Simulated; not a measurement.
## Molecular dynamics of Cs2CaP2O7

Input:

```yaml
accuracy: low
crystal:
  lattice:
    - [-10.404428, 0.0, 0.0]
    - [0.0, -6.012536, 0.0]
    - [-3.474648, 0.0, 6.642449]
  atoms:
    - { symbol: Cs, position: [0.72550058, 0.46346739, 0.34590867] }
    - { symbol: Cs, position: [0.27233006, 0.51689092, 0.69002761] }
    - { symbol: Ca, position: [0.48833781, 0.51836123, 0.99359316] }
    - { symbol: P, position: [0.06860833, 0.45960522, 0.27240545] }
    - { symbol: P, position: [0.92329203, 0.48419667, 0.73766803] }
    - { symbol: O, position: [0.01256707, 0.66195143, 0.19682475] }
    - { symbol: O, position: [0.04243766, 0.24610541, 0.18180146] }
    - { symbol: O, position: [0.99009444, 0.29664089, 0.81259196] }
    - { symbol: O, position: [0.98962573, 0.70684915, 0.73963657] }
    - { symbol: O, position: [0.21636916, 0.51665084, 0.26022752] }
    - { symbol: O, position: [0.76100687, 0.46099297, 0.84001716] }
    - { symbol: O, position: [0.95421203, 0.42084632, 0.50226915] }
    - { symbol: Cs, position: [0.24141273, -0.00776112, 0.3154275] }
    - { symbol: Cs, position: [0.79991142, -0.0159452, 0.64105439] }
    - { symbol: Ca, position: [0.9941707, -0.02081143, 0.99430171] }
    - { symbol: P, position: [0.57065661, 0.0009683, 0.24700715] }
    - { symbol: P, position: [0.42811399, -0.00118289, 0.71987739] }
    - { symbol: O, position: [0.51539357, 0.2233874, 0.23557548] }
    - { symbol: O, position: [0.54317632, 0.8245523, 0.12185983] }
    - { symbol: O, position: [0.49029841, 0.80738616, 0.76653407] }
    - { symbol: O, position: [0.50674519, 0.22466066, 0.73227311] }
    - { symbol: O, position: [0.73023479, -0.03961438, 0.2294496] }
    - { symbol: O, position: [0.26450826, 0.03485108, 0.80738916] }
    - { symbol: O, position: [0.46291288, -0.05911003, 0.48526275] }
basis:
  ecutwfc: 420.0
kpoints:
  mp_grid: { grid: [1, 2, 2] }
hamiltonian:
  xc: pbe
  dispersion: d3bj
scf:
  occupations: { method: fermi_dirac, width: 0.05 }
  lower_state_search: "off"
md:
  timestep: 1
  n_steps: 110
  ensemble: nve
  temperature: 1440.0
  initial_velocities: maxwell_boltzmann
  seed: 627720
```

Launched with:

```bash
$ dft run input.yaml --threads 1 --pin off --max-ram 3072MiB --backend cpu --events-out ev --progress --plain --runs-dir out
```

It goes on from the last frame of an earlier run, with new velocities.

Output, in part (step lines):

```
md step     0: t =     0.00 fs  T =  1440.0 K  F+E_penalty+E_count = -37310.50413943 eV  E_kin = 4.281091 eV  conserved = -37306.22304827 eV  (9 SCF iters)
md step     1: t =     1.00 fs  T =  1388.9 K  F+E_penalty+E_count = -37310.35015120 eV  E_kin = 4.129215 eV  conserved = -37306.22093604 eV  (9 SCF iters)
md step     2: t =     2.00 fs  T =  1338.2 K  F+E_penalty+E_count = -37310.19778965 eV  E_kin = 3.978437 eV  conserved = -37306.21935275 eV  (9 SCF iters)
md step     3: t =     3.00 fs  T =  1296.0 K  F+E_penalty+E_count = -37310.07160470 eV  E_kin = 3.852975 eV  conserved = -37306.21862988 eV  (9 SCF iters)
md step     4: t =     4.00 fs  T =  1266.2 K  F+E_penalty+E_count = -37309.98300907 eV  E_kin = 3.764291 eV  conserved = -37306.21871815 eV  (9 SCF iters)
md step     5: t =     5.00 fs  T =  1248.4 K  F+E_penalty+E_count = -37309.93086120 eV  E_kin = 3.711601 eV  conserved = -37306.21926008 eV  (5 SCF iters)
md step     6: t =     6.00 fs  T =  1240.1 K  F+E_penalty+E_count = -37309.90663424 eV  E_kin = 3.686808 eV  conserved = -37306.21982644 eV  (4 SCF iters)
md step     7: t =     7.00 fs  T =  1238.0 K  F+E_penalty+E_count = -37309.90078630 eV  E_kin = 3.680647 eV  conserved = -37306.22013954 eV  (4 SCF iters)
[... lines left out ...]
md step   110: t =   110.00 fs  T =  1207.1 K  F+E_penalty+E_count = -37309.81266033 eV  E_kin = 3.588603 eV  conserved = -37306.22405719 eV  (9 SCF iters)
```

The steps, from the saved trajectory:

| time (fs) | T (K) | potential energy less start (eV) | conserved less start (meV/atom) |
| --- | --- | --- | --- |
| 0.0 | 1440 | 0.000 | 0.00 |
| 3.0 | 1296 | 0.433 | 0.18 |
| 6.0 | 1240 | 0.598 | 0.13 |
| 9.0 | 1246 | 0.581 | 0.13 |
| 12.0 | 1282 | 0.471 | 0.11 |
| 15.0 | 1313 | 0.377 | 0.01 |
| 18.0 | 1246 | 0.575 | -0.02 |
| 21.0 | 1078 | 1.081 | 0.17 |
| 24.0 | 1005 | 1.300 | 0.28 |
| 27.0 | 1121 | 0.949 | 0.04 |
| 30.0 | 1202 | 0.706 | -0.09 |
| 33.0 | 1123 | 0.944 | 0.10 |
| 36.0 | 1064 | 1.123 | 0.21 |
| 39.0 | 1116 | 0.963 | 0.01 |
| 42.0 | 1111 | 0.978 | 0.02 |
| 45.0 | 1039 | 1.197 | 0.15 |
| 48.0 | 1008 | 1.287 | 0.11 |
| 51.0 | 996 | 1.323 | 0.10 |
| 54.0 | 1004 | 1.300 | 0.18 |
| 57.0 | 1097 | 1.022 | 0.06 |
| 60.0 | 1161 | 0.828 | -0.07 |
| 63.0 | 1076 | 1.084 | 0.02 |
| 66.0 | 958 | 1.440 | 0.27 |
| 69.0 | 1046 | 1.176 | 0.21 |
| 72.0 | 1279 | 0.475 | -0.09 |
| 75.0 | 1356 | 0.247 | -0.12 |
| 78.0 | 1219 | 0.660 | 0.07 |
| 81.0 | 1046 | 1.177 | 0.21 |
| 84.0 | 986 | 1.355 | 0.19 |
| 87.0 | 1042 | 1.187 | 0.17 |
| 90.0 | 1181 | 0.773 | 0.10 |
| 93.0 | 1309 | 0.389 | -0.07 |
| 96.0 | 1272 | 0.497 | -0.11 |
| 99.0 | 1062 | 1.126 | 0.14 |
| 102.0 | 947 | 1.473 | 0.28 |
| 105.0 | 1057 | 1.141 | 0.07 |
| 108.0 | 1191 | 0.738 | -0.05 |

The run went to its last step. The conserved energy stayed within 0.3 meV per atom of its start (net change -0.042 meV per atom), so the integration is sound. A run of 0.11 ps of so small a system gives no equilibrium averages. Limits of this set-up: coarse k mesh, low accuracy level.

Mean squared displacements from the first frame to the last, about the centre of mass: Cs 0.18 Å², Ca 0.13 Å², P 0.10 Å², O 0.40 Å².

Last frame:

```xyz
24
Lattice="-10.4044 0.0000 0.0000 0.0000 -6.0125 0.0000 -3.4746 0.0000 6.6424" Properties=species:S:1:pos:R:3
Cs -8.622 -3.304 2.094
Cs -5.087 -2.740 4.442
Ca -8.804 -2.819 6.513
P -1.740 -3.056 1.863
P -12.265 -2.801 4.852
O -1.137 -4.295 1.259
O -0.841 -1.878 1.559
O -13.029 -1.446 4.828
O -12.911 -4.017 5.536
O -3.255 -2.688 1.609
O -10.685 -2.736 5.157
O -12.173 -3.540 3.463
Cs -3.523 0.197 2.350
Cs -10.466 -0.026 3.955
Ca -13.925 -0.034 6.836
P -6.923 0.064 1.871
P -7.188 0.211 5.109
O -6.007 -1.135 1.359
O -6.350 -4.565 1.385
O -8.157 -4.563 4.974
O -7.957 -1.038 5.621
O -8.442 -0.048 1.650
O -5.790 0.291 5.780
O -6.736 0.120 3.541
```

Run time: 16 min on 1 thread of Intel(R) Xeon(R) Platinum 8259CL CPU @ 2.50GHz (Skylake/Cascade Lake) (shared host), peak memory 0.89 GiB.
